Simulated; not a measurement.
# KH: further runs on a relaxed guess

Aim: for this structure of KH, repeat the electronic structure at other levels of theory and compute the optical spectrum.

Program: an electronic-structure code. Level of theory: DFT PBE, scalar-relativistic, plane waves, PAW, unless a step names another level. These are calculated values, not measurements.

1 further run of the same task is left out (it didn't finish).

### 1 Starting point

The structure is hexagonal, space group P6_3/mmc (No. 194). Conventional cell: a = 3.928 Å, b = 3.928 Å, c = 6.853 Å, α = 90.00°, β = 90.00°, γ = 120.00°. Around K (site symmetry -6m2) lie 6 H at 2.84 Å. H (site symmetry -3m) has 6 K at 2.84 Å as nearest neighbours.

Coordinates:

```xyz
4
Lattice="3.9284 0.0000 0.0000 -1.9642 3.4021 0.0000 0.0000 0.0000 6.8528" Properties=species:S:1:pos:R:3 pbc="T T T"
K     1.9642    1.1340    5.1396
K     0.0000    2.2681    1.7132
H     0.0000    0.0000    0.0000
H     0.0000    0.0000    3.4264
```

The cell was relaxed beforehand at this level, from a generated guess; it is a trial structure. At a tolerance of 0.02 Å it has space group P6_3/mmc (No. 194); it has 22.90 Å³/atom, an uncorrected energy of -0.17 eV/atom over the elements and, on its mesh, gap 3.12 eV.

### 2 The same geometry with r2SCAN

The input, input.yaml:

```yaml
crystal:
  lattice:
    - [3.9284085868, 0.0, 0.0]
    - [-1.9642042934, 3.4021016326, 0.0]
    - [0.0, 0.0, 6.8528304807]
  atoms:
    - { symbol: K, position: [0.6666666667, 0.3333333333, 0.75] }
    - { symbol: K, position: [0.3333333333, 0.6666666667, 0.25] }
    - { symbol: H, position: [0.0, 0.0, 0.0] }
    - { symbol: H, position: [0.0, 0.0, 0.5] }
basis:
  ecutwfc: 500
kpoints:
  mp_grid: { grid: [9, 9, 4] }
  band_path:
    path:
      - [[0.0, 0.0, 0.0], [0.5, 0.0, 0.0], [0.33333333, 0.33333333, 0.0], [0.0, 0.0, 0.0], [0.0, 0.0, 0.5], [0.5, 0.0, 0.5], [0.33333333, 0.33333333, 0.5], [0.0, 0.0, 0.5]]
      - [[0.5, 0.0, 0.5], [0.5, 0.0, 0.0]]
      - [[0.33333333, 0.33333333, 0.5], [0.33333333, 0.33333333, 0.0]]
    npoints: 14
hamiltonian:
  xc: r2scan
scf:
  occupations: { method: gaussian, width: 0.02 }
  n_extra_bands: 10
output:
  forces: true
  stress: true
  eigenvalues: true
  populations: true
  dos: { projected: true, de: 0.02, nscf_kmesh: { grid: [14, 14, 6] } }
  bader: true
  write_density: true
  write_potential: true
  elf: true
  volumetric_format: npy
```

Run with:

```bash
dft run input.yaml --threads 1 --pin off --max-ram 2048MiB --backend cpu --events-out ev --progress --plain --runs-dir out
```

Output:

```text
Warning: RAYON_NUM_THREADS=1 ignored (pool sized by the plan → 1); use --threads N
scf.n_extra_bands = 10 over 10 filled bands (N_el = 20.0): the run solves 20 bands
Engine: dft, aarch64-unknown-linux-gnu
Pseudopotentials: kind: paw
Pseudopotential: K, paw, valence charge 9, recommended cutoff 500 eV (meta_gga), K.paw
Pseudopotential: H, paw, valence charge 1, recommended cutoff 500 eV (meta_gga), H.paw
Functional definition: r2SCAN
  parameter k0 = 0.174
  parameter k1 = 0.065
  parameter a1 = 4.9479
  exchange = r2scan_x(k0 = k0, k1 = k1, a1 = a1)
  correlation = r2scan_c
Crystal: 4 atoms, lattice volume = 91.587 Å³
Basis set: ecut = 500 eV, 2311 PW (Γ), exchange–correlation on 120×120×200 points (64 copies of the dense FFT grid, shifted against one another)
Bands: 20, of which v1, the nominal top of the filled ones, is band 10 counted from 1 (9 counted from 0)
Symmetry: 24 space group operations
Space group: P63/mmc (ITA 194), of the structure as read, at distance tolerance 4.5e-5 Å
k-points: 36 of 324
Non-local potential: K, projectors of the file, l = 0: 3, l = 1: 2, l = 2: 2
Non-local potential: H, projectors of the file, l = 0: 2, l = 1: 1
PAW form: soft (Blöchl's): semilocal exchange-correlation on the pseudo side does not see the compensation charge
PAW frozen core: K, regenerated for the run's functional (the file was generated under x = pbe(κ = 0.804, μ = 0.2195149727645171), c = pbe(β = 0.06672455060314922))
PAW one-centre angular grid: K, 302 points (default); XC on 160 Gauss nodes
PAW one-centre angular grid: H, 302 points (default); XC on 160 Gauss nodes
Initial density: superposition of atomic densities (neutral atoms: chi_scale 0, normalization atom), corrected by the library's trained network
Initial wavefunctions: pseudopotential atomic-orbital guess
Functional: x = r2scan, c = r2scan; τ floored in thin density (d = 2e-4 eV/Å³)
SCF iter   1: F=—  HF=-3117.897875 eV  |F-HF|=—  |Δ(HF+E_count)|=         —  Δρ=3.57e-3  dr2=9.56e-3  dr2_τ=1.56e-3  ethr=1.77e-3  ⟨swp⟩=5.6  Hψ=3891  notcnv=0  defer=5
preconditioner: auto → Resta (q_TF=auto, 2.117 Å⁻¹)  ε∞=1.8  [insulator: Δε(μ)=3.616 eV  Ē_g=17.816 eV  σ=0.020 eV  W_gap=1.00  n_scr=22 (ndim 8)  ℏωp=15.5 eV  f_vac=0.046  D(μ)=0.00/eV (n_scr^D=0)  ε∞_Penn≈1.8]
SCF iter   2: F=—  HF=-3117.906388 eV  |F-HF|=—  |Δ(HF+E_count)|=   8.51e-3  Δρ=1.56e-3  dr2=1.80e-3  dr2_τ=8.62e-5  ethr=4.78e-5  ⟨swp⟩=2.9  Hψ=1609  notcnv=0  defer=165
SCF iter   3: F=—  HF=-3117.906451 eV  |F-HF|=—  |Δ(HF+E_count)|=   6.27e-5  Δρ=2.84e-4  dr2=2.95e-5  dr2_τ=1.60e-5  ethr=9.00e-6  ⟨swp⟩=2.0  Hψ=821  notcnv=0  defer=165
SCF iter   4: F=—  HF=-3117.906490 eV  |F-HF|=—  |Δ(HF+E_count)|=   3.93e-5  Δρ=8.79e-5  dr2=3.76e-6  dr2_τ=4.86e-7  ethr=1.47e-7  ⟨swp⟩=3.0  Hψ=915  notcnv=0  defer=165
SCF iter   5: F=—  HF=-3117.906494 eV  |F-HF|=—  |Δ(HF+E_count)|=   3.32e-6  Δρ=1.30e-5  dr2=1.99e-7  dr2_τ=3.94e-9  ethr=1.88e-8  ⟨swp⟩=3.0  Hψ=915  notcnv=0  defer=165
SCF iter   6: F=-3117.906494 eV  HF=-3117.906494 eV  |F-HF|=1.78e-9  |Δ(HF+E_count)|=   6.19e-8  Δρ=3.24e-6  dr2=1.02e-8  dr2_τ=2.17e-10  ethr=5.00e-10  ⟨swp⟩=12.8  Hψ=4790  notcnv=0
SCF 1 converged in 6 iterations: F = -3117.906494 eV  dr2 = 1.02e-8
NSCF: frozen V_eff on 129 k-points
NSCF: frozen V_eff on 96 k-points
SCF converged after 6 iterations
Free energy (F): -3117.906494 eV
Harris-Foulkes:  -3117.906494 eV  (|F-HF|=1.78e-9)
Internal energy: -3117.906494 eV  (E = F + TS)
E sigma→0 (E₀):  -3117.906494 eV
Fermi energy:    3.168986 eV
--- Per-component energies (eV) ---
  E_band       = -253.275280
  E_kinetic    = 534.004635
  E_local      = -1239.045959  (includes V_loc(G=0)·N_el)
  E_nonlocal   = 27.818028
  E_hartree    = 424.697071
  E_xc         = -285.802609
  E_vxc        = -397.216123  (∫ρ·V_xc dr)
  E_paw        = -1576.649784  (= ΣΔE_a)
  E_vpaw       = -51.456962  (= ΣTr[D̂ρ^β])
  E_aug_tail   = -0.000815  (compensation charges beyond the density's cutoff)
  E_vtau       = 23.228396  (kinetic-family band-sum trace: ∫τ·v_τ [+ j·A + Jᵃ·Aᵃ] dr)
  E_ewald      = -1002.534691
  E_core_change = -0.392370  (= ΣΔE_core)
  E_smearing   = -0.000000  (= −TS)
  E_closure    = -0.000000  (closes the sum)
  Σ components = -3117.906494   (vs F -3117.906494, Δ=0.00e0)
--- Forces (eV/Å), atoms counted from 1 ---
  atom   1  K     -0.00000000     0.00000000     0.00000000
  atom   2  K      0.00000000    -0.00000000     0.00000000
  atom   3  H      0.00000000    -0.00000000    -0.00000000
  atom   4  H      0.00000000    -0.00000000     0.00000000
  max |Σ_I F_I| component: 9.25e-18 eV/Å
--- Stress (GPa, compression-positive) ---
       -0.354927      -0.000000       0.000000
       -0.000000      -0.354927       0.000000
        0.000000       0.000000      -0.171067
  P = ⅓ Tr σ = -0.2936 GPa (-2.936 kbar)
--- Band table (eV; the first three rows and the last of 36) ---
  k-point 0: bands = ["-29.0139", "-28.9901", "-11.8726", "-11.6211", "-11.6211", "-11.5960", "-11.5960", "-11.5827", "-0.6694", "1.1624", "4.9529", "8.8195", "9.2499", "9.2499", "9.2548", "9.9398", "9.9398", "10.7768", "10.7768", "11.5357"]
  k-point 1: bands = ["-29.0104", "-28.9936", "-11.8318", "-11.6269", "-11.6175", "-11.6175", "-11.5997", "-11.5997", "-0.4653", "0.7855", "5.5091", "8.1179", "9.2559", "9.2559", "9.4566", "9.7062", "9.7062", "11.0505", "11.0505", "11.1389"]
  k-point 2: bands = ["-29.0020", "-29.0020", "-11.7311", "-11.7311", "-11.6086", "-11.6086", "-11.6086", "-11.6086", "0.0870", "0.0870", "6.7484", "6.7484", "9.3888", "9.3888", "9.3888", "9.3888", "10.1314", "10.1314", "11.5728", "11.5728"]
  k-point 35: bands = ["-28.9719", "-28.9719", "-11.8313", "-11.8313", "-11.8147", "-11.8147", "-11.6335", "-11.6335", "1.2028", "1.2028", "6.6571", "6.6571", "6.7552", "6.7552", "9.2319", "9.2319", "11.7066", "11.7066", "12.0246", "12.0246"]
--- Löwdin populations: 4 sites ---
  site symbol       q [e]
     0      K      8.3380
     1      K      8.3380
     2      H      1.6172
     3      H      1.6172
  spilling = 0.004480 (of n_electrons = 20.000000)
--- Bader charges: 4 sites ---
  site symbol  charge [e]  shift [e]
     0      K      0.7852     0.0000
     1      K      0.7852     0.0000
     2      H     -0.7852     0.0000
     3      H     -0.7852     0.0000
  estimated error of the sums over rays = 6.8e-5 e
```

It took 32 s on 1 thread of Arm Neoverse V2, shared host; peak memory 0.54 GiB.

Site by site:

```csv
atom,Löwdin electrons,Bader charge (e),Bader volume (Å³)
K1,8.34,+0.79,24.5
K2,8.34,+0.79,24.5
H3,1.62,-0.79,21.1
H4,1.62,-0.79,21.1
```

From bands.tsv, the levels nearest the gap at the path's corners, in eV from the valence-band top:

```tsv
point	band 9	band 10	band 11	band 12	band 13	band 14
Γ	-2.05	-0.22	3.57	7.43	7.87	7.87
M	-0.52	-0.06	3.72	5.56	5.97	6.62
K	-0.35	0.00	4.76	4.76	6.23	6.23
Γ	-2.05	-0.22	3.57	7.43	7.87	7.87
A	-1.30	-1.30	5.36	5.36	8.00	8.00
L	-0.32	-0.32	4.59	4.59	6.42	6.42
H	-0.18	-0.18	5.27	5.27	5.37	5.37
A	-1.30	-1.30	5.36	5.36	8.00	8.00
L	-0.32	-0.32	4.59	4.59	6.42	6.42
M	-0.52	-0.06	3.72	5.56	5.97	6.62
H	-0.18	-0.18	5.27	5.27	5.37	5.37
K	-0.35	0.00	4.76	4.76	6.23	6.23
```

Highest filled and lowest empty level along the path:

```
distance (1/Å)  highest filled (eV)  lowest empty (eV)
          0.00                -0.22               3.57
          0.26                -0.20               3.92
          0.53                -0.14               4.61
          0.79                -0.07               3.84
          1.00                -0.05               3.75
          1.15                -0.04               3.95
          1.30                -0.01               4.32
          1.46                 0.00               4.76
          1.76                -0.05               4.29
          2.07                -0.15               4.56
          2.37                -0.22               3.69
          2.59                -0.26               3.62
          2.72                -0.51               3.99
          2.85                -0.89               4.61
          2.98                -1.30               5.36
          3.25                -1.13               5.45
          3.51                -0.73               5.21
          3.77                -0.38               4.68
          3.98                -0.32               4.61
          4.13                -0.27               4.74
          4.29                -0.21               4.99
          4.44                -0.18               5.27
          4.74                -0.37               5.02
          5.05                -0.85               5.40
          5.35                -1.24               5.40
          5.54                -0.30               4.49
          5.67                -0.20               4.12
          5.80                -0.10               3.85
          5.93                -0.06               3.73
          6.03                -0.14               5.17
          6.16                -0.07               4.95
          6.29                -0.02               4.81
          6.42                 0.00               4.76
```

States per cell in windows of 1 eV, from dos.tsv and pdos.tsv (zero at the valence-band top):

```
from  to  total  K 4s  H 1s
  -2  -1   0.63  0.26  0.34
  -1   0   3.31  0.38  2.79
   0   1   0.06  0.00  0.06
   1   2   0.00  0.00  0.00
   2   3   0.00  0.00  0.00
   3   4   0.14  0.11  0.00
   4   5   1.76  1.07  0.14
   5   6   2.35  0.71  0.17
   6   7   3.14  0.13  0.04
   7   8   2.12  0.08  0.02
   8   9   2.86  0.14  0.06
```

Below -2 eV lie 16 or so more states.

Density in a lattice plane of the grid's cell (edges 3.93 and 6.85 Å, at 0.000 of the third edge), which holds H.

Ten even steps from ' ' (0.02 e/Å³) to '@' (1.76 e/Å³):
```
==--..                  ..--
....                      ..
                            
                            
              ..            
                            
                            
....                      ..
==--..                  ..--
@@++::                  ::++
==--..                  ..--
....                      ..
                            
                            
              ..            
                            
                            
....                      ..
==--..                  ..--
@@++::                  ::++
```
Columns run along the first of these edges and rows up along the second, over one cell in 14 and 20 even steps from the bottom left corner. Atoms in the plane (fractional): H at (0.00, 0.00), H at (0.00, 0.50).

ELF in the same plane.

Values, 12 rows by 6 columns:
```
1.00 0.98 0.11 0.02 0.11 0.98
0.79 0.25 0.05 0.31 0.05 0.25
0.05 0.02 0.19 0.62 0.19 0.02
0.78 0.27 0.05 0.31 0.05 0.27
1.00 0.97 0.12 0.02 0.12 0.97
1.00 1.00 0.57 0.01 0.57 1.00
1.00 0.97 0.12 0.02 0.12 0.97
0.78 0.27 0.05 0.31 0.05 0.27
0.05 0.02 0.19 0.62 0.19 0.02
0.79 0.25 0.05 0.31 0.05 0.25
1.00 0.98 0.11 0.02 0.11 0.98
1.00 1.00 0.60 0.01 0.60 1.00
```
Columns run along the first of these edges and rows up along the second, over one cell in 6 and 12 even steps from the bottom left corner. Atoms in the plane (fractional): H at (0.00, 0.00), H at (0.00, 0.50).

Both are smooth fields of the valence electrons: close to the nuclei they are not physical.

Outside the cores ELF peaks at 1.00 at H.

### 3 Band edges anywhere in the zone (r2SCAN)

The input, input.yaml:

```yaml
crystal:
  lattice:
    - [3.9284085868, 0.0, 0.0]
    - [-1.9642042934, 3.4021016326, 0.0]
    - [0.0, 0.0, 6.8528304807]
  atoms:
    - { symbol: K, position: [0.6666666667, 0.3333333333, 0.75] }
    - { symbol: K, position: [0.3333333333, 0.6666666667, 0.25] }
    - { symbol: H, position: [0.0, 0.0, 0.0] }
    - { symbol: H, position: [0.0, 0.0, 0.5] }
basis:
  ecutwfc: 500
kpoints:
  mp_grid: { grid: [9, 9, 4] }
  band_path: { path: [VBM, CBM], npoints: 2 }
hamiltonian:
  xc: r2scan
scf:
  occupations: { method: gaussian, width: 0.02 }
output:
  forces: false
  stress: false
  eigenvalues: true
checkpoint:
  read: start.run
  write: ck
  compress: false
  write_wavefunctions: false
  write_every: 100000
```

Run with:

```bash
dft run input.yaml --threads 1 --pin off --max-ram 2048MiB --backend cpu --events-out ev --progress --plain --runs-dir out
```

Output, shortened:

```text
Warning: RAYON_NUM_THREADS=1 ignored (pool sized by the plan → 1); use --threads N
[...]
[... 4 set-up lines as earlier in the session ...]
[...]
Crystal: 4 atoms, lattice volume = 91.587 Å³
Basis set: ecut = 500 eV, 2311 PW (Γ), exchange–correlation on 120×120×200 points (64 copies of the dense FFT grid, shifted against one another)
Bands: 14, of which v1, the nominal top of the filled ones, is band 10 counted from 1 (9 counted from 0)
[... 2 set-up lines as earlier in the session ...]
k-points: 36 of 324
[...]
SCF iter   1: F=—  HF=-3117.906494 eV  |F-HF|=—  |Δ(HF+E_count)|=         —  Δρ=3.22e-6  dr2=1.01e-8  dr2_τ=2.12e-10  ethr=1.95e-8  ⟨swp⟩=3.1  Hψ=4789  notcnv=0
[...]
SCF iter   2: F=-3117.906494 eV  HF=-3117.906494 eV  |F-HF|=7.69e-10  |Δ(HF+E_count)|=   1.93e-9  Δρ=1.53e-6  dr2=2.50e-9  dr2_τ=3.63e-11  ethr=5.07e-11  ⟨swp⟩=4.2  Hψ=1723  notcnv=0
[...]
NSCF: frozen V_eff on 28 k-points
NSCF: frozen V_eff on 28 k-points
NSCF: frozen V_eff on 28 k-points
NSCF: frozen V_eff on 28 k-points
NSCF: frozen V_eff on 12 k-points
NSCF: frozen V_eff on 11 k-points
NSCF: frozen V_eff on 6 k-points
NSCF: frozen V_eff on 6 k-points
NSCF: frozen V_eff on 3 k-points
NSCF: frozen V_eff on 3 k-points
SCF converged after 2 iterations
Free energy (F): -3117.906494 eV
[...]
E sigma→0 (E₀):  -3117.906494 eV
Fermi energy:    3.168952 eV
[...]
--- Band table (eV; the first three rows and the last of 36) ---
  k-point 0: bands = ["-29.0139", "-28.9901", "-11.8726", "-11.6211", "-11.6211", "-11.5960", "-11.5960", "-11.5827", "-0.6695", "1.1623", "4.9529", "8.8195", "9.2499", "9.2499"]
[...]
```

Run time: 9.8 s. Hardware: 1 thread of Arm Neoverse V2, shared host; peak memory 0.45 GiB.

start.run is the saved state of the run that this one goes on from.

### 4 Levels beside the edges (r2SCAN)

input.yaml, as its differences from that of step 3:

```diff
@@ -14,3 +14,2 @@
   mp_grid: { grid: [9, 9, 4] }
-  band_path: { path: [VBM, CBM], npoints: 2 }
 hamiltonian:
@@ -23,2 +22,35 @@
   eigenvalues: true
+  eigenstates:
+    kpoints:
+      - [0.333333, 0.333333, 0.0]
+      - [0.345837513, 0.327080744, 0.0]
+      - [0.320828487, 0.339585256, 0.0]
+      - [0.333333, 0.344162226, 0.0]
+      - [0.333333, 0.322503774, 0.0]
+      - [0.333333, 0.333333, 0.021813237]
+      - [0.333333, 0.333333, -0.021813237]
+      - [0.342175026, 0.336569406, 0.0]
+      - [0.324490974, 0.330096594, 0.0]
+      - [0.342175026, 0.328911987, 0.015424288]
+      - [0.324490974, 0.337754013, -0.015424288]
+      - [0.333333, 0.340990419, 0.015424288]
+      - [0.333333, 0.325675581, -0.015424288]
+      - [0.340552484, 0.335975515, 0.012593878]
+      - [0.326113516, 0.330690485, -0.012593878]
+      - [0.0, 0.0, 0.0]
+      - [0.012504513, -0.006252256, 0.0]
+      - [-0.012504513, 0.006252256, 0.0]
+      - [0.0, 0.010829226, 0.0]
+      - [0.0, -0.010829226, 0.0]
+      - [0.0, 0.0, 0.021813237]
+      - [0.0, 0.0, -0.021813237]
+      - [0.008842026, 0.003236406, 0.0]
+      - [-0.008842026, -0.003236406, 0.0]
+      - [0.008842026, -0.004421013, 0.015424288]
+      - [-0.008842026, 0.004421013, -0.015424288]
+      - [0.0, 0.007657419, 0.015424288]
+      - [0.0, -0.007657419, -0.015424288]
+      - [0.007219484, 0.002642515, 0.012593878]
+      - [-0.007219484, -0.002642515, -0.012593878]
+    e_range: [-5.06794, 5.06794]
 checkpoint:
```

Run with:

```bash
dft run input.yaml --threads 1 --pin off --max-ram 2048MiB --backend cpu --events-out ev --progress --plain --runs-dir out
```

Output:

```text
Warning: RAYON_NUM_THREADS=1 ignored (pool sized by the plan → 1); use --threads N
[... 10 set-up lines as earlier in the session ...]
Crystal: 4 atoms, lattice volume = 91.587 Å³
Basis set: ecut = 500 eV, 2311 PW (Γ), exchange–correlation on 120×120×200 points (64 copies of the dense FFT grid, shifted against one another)
Bands: 14, of which v1, the nominal top of the filled ones, is band 10 counted from 1 (9 counted from 0)
[... 2 set-up lines as earlier in the session ...]
k-points: 36 of 324
[... 6 set-up lines as earlier in the session ...]
Initial density: read from a saved state, or passed on in memory by an earlier SCF of this step, an earlier step, the calling program or the single point that the run made first
Stability of the state it starts from, as read at its close in the unpolarized treatment: not read negative (Ritz values of 1 − χ₀K, real part plus size of imaginary part, from 0.93 to 1.5, by its mixing steps under the symmetry group of the SCF that read it)
[... 2 set-up lines as earlier in the session ...]
iter 1 solved again at ethr=1.95e-8 eV; its pass at ethr=3.10e-3 eV (dr2=3.90e-6 eV) is discarded
SCF iter   1: F=—  HF=-3117.906494 eV  |F-HF|=—  |Δ(HF+E_count)|=         —  Δρ=3.22e-6  dr2=1.01e-8  dr2_τ=2.12e-10  ethr=1.95e-8  ⟨swp⟩=3.1  Hψ=4789  notcnv=0
preconditioner: auto → Resta (q_TF=auto, 2.117 Å⁻¹)  ε∞=2.0  [insulator: Δε(μ)=3.568 eV  Ē_g=15.756 eV  σ=0.020 eV  W_gap=1.00  n_scr=22 (ndim 8)  ℏωp=15.5 eV  f_vac=0.049  D(μ)=0.00/eV (n_scr^D=0)  ε∞_Penn≈2.0]
SCF iter   2: F=-3117.906494 eV  HF=-3117.906494 eV  |F-HF|=7.69e-10  |Δ(HF+E_count)|=   1.93e-9  Δρ=1.53e-6  dr2=2.50e-9  dr2_τ=3.63e-11  ethr=5.07e-11  ⟨swp⟩=4.2  Hψ=1723  notcnv=0
SCF 1 converged in 2 iterations: F = -3117.906494 eV  dr2 = 2.50e-9
NSCF: frozen V_eff on 30 k-points
SCF converged after 2 iterations
Free energy (F): -3117.906494 eV
Harris-Foulkes:  -3117.906494 eV  (|F-HF|=7.69e-10)
Internal energy: -3117.906494 eV  (E = F + TS)
E sigma→0 (E₀):  -3117.906494 eV
Fermi energy:    3.168952 eV
--- Per-component energies (eV) ---
  E_band       = -253.275158
  E_kinetic    = 534.004659
  E_local      = -1239.045869  (includes V_loc(G=0)·N_el)
  E_nonlocal   = 27.818023
  E_hartree    = 424.696973
  E_xc         = -285.802635
  E_vxc        = -397.216164  (∫ρ·V_xc dr)
  E_paw        = -1576.649768  (= ΣΔE_a)
  E_vpaw       = -51.457003  (= ΣTr[D̂ρ^β])
  E_aug_tail   = -0.000815  (compensation charges beyond the density's cutoff)
  E_vtau       = 23.228402  (kinetic-family band-sum trace: ∫τ·v_τ [+ j·A + Jᵃ·Aᵃ] dr)
  E_ewald      = -1002.534691
  E_core_change = -0.392370  (= ΣΔE_core)
  E_smearing   = -0.000000  (= −TS)
  E_closure    = -0.000000  (closes the sum)
  Σ components = -3117.906494   (vs F -3117.906494, Δ=0.00e0)
--- Band table (eV; the first three rows and the last of 36) ---
  k-point 0: bands = ["-29.0139", "-28.9901", "-11.8726", "-11.6211", "-11.6211", "-11.5960", "-11.5960", "-11.5827", "-0.6695", "1.1623", "4.9529", "8.8195", "9.2499", "9.2499"]
  k-point 1: bands = ["-29.0104", "-28.9936", "-11.8318", "-11.6269", "-11.6174", "-11.6174", "-11.5997", "-11.5997", "-0.4654", "0.7854", "5.5091", "8.1180", "9.2559", "9.2559"]
  k-point 2: bands = ["-29.0020", "-29.0020", "-11.7310", "-11.7310", "-11.6086", "-11.6086", "-11.6086", "-11.6086", "0.0870", "0.0870", "6.7484", "6.7484", "9.3888", "9.3888"]
  k-point 35: bands = ["-28.9719", "-28.9719", "-11.8313", "-11.8313", "-11.8147", "-11.8147", "-11.6335", "-11.6335", "1.2027", "1.2027", "6.6571", "6.6571", "6.7552", "6.7552"]
```

Wall time 6.3 s (1 thread of Arm Neoverse V2, shared host); peak memory 0.45 GiB.

The search puts the valence top at k = (0.333, 0.333, 0.000) and the conduction bottom at (0.000, 0.000, 0.000), 3.57 eV apart.

Curvature masses (electron masses; step 0.02 1/Å; n/a where the band is flat or the point is no extremum):

```csv
carrier,band,x,y,z,[110],[101],[011],[111]
hole,10,6.39,6.43,3.38,6.38,4.40,4.40,4.90
electron,11,0.72,0.72,0.32,0.72,0.44,0.44,0.51
```

(Continued in part 2 of 2.)
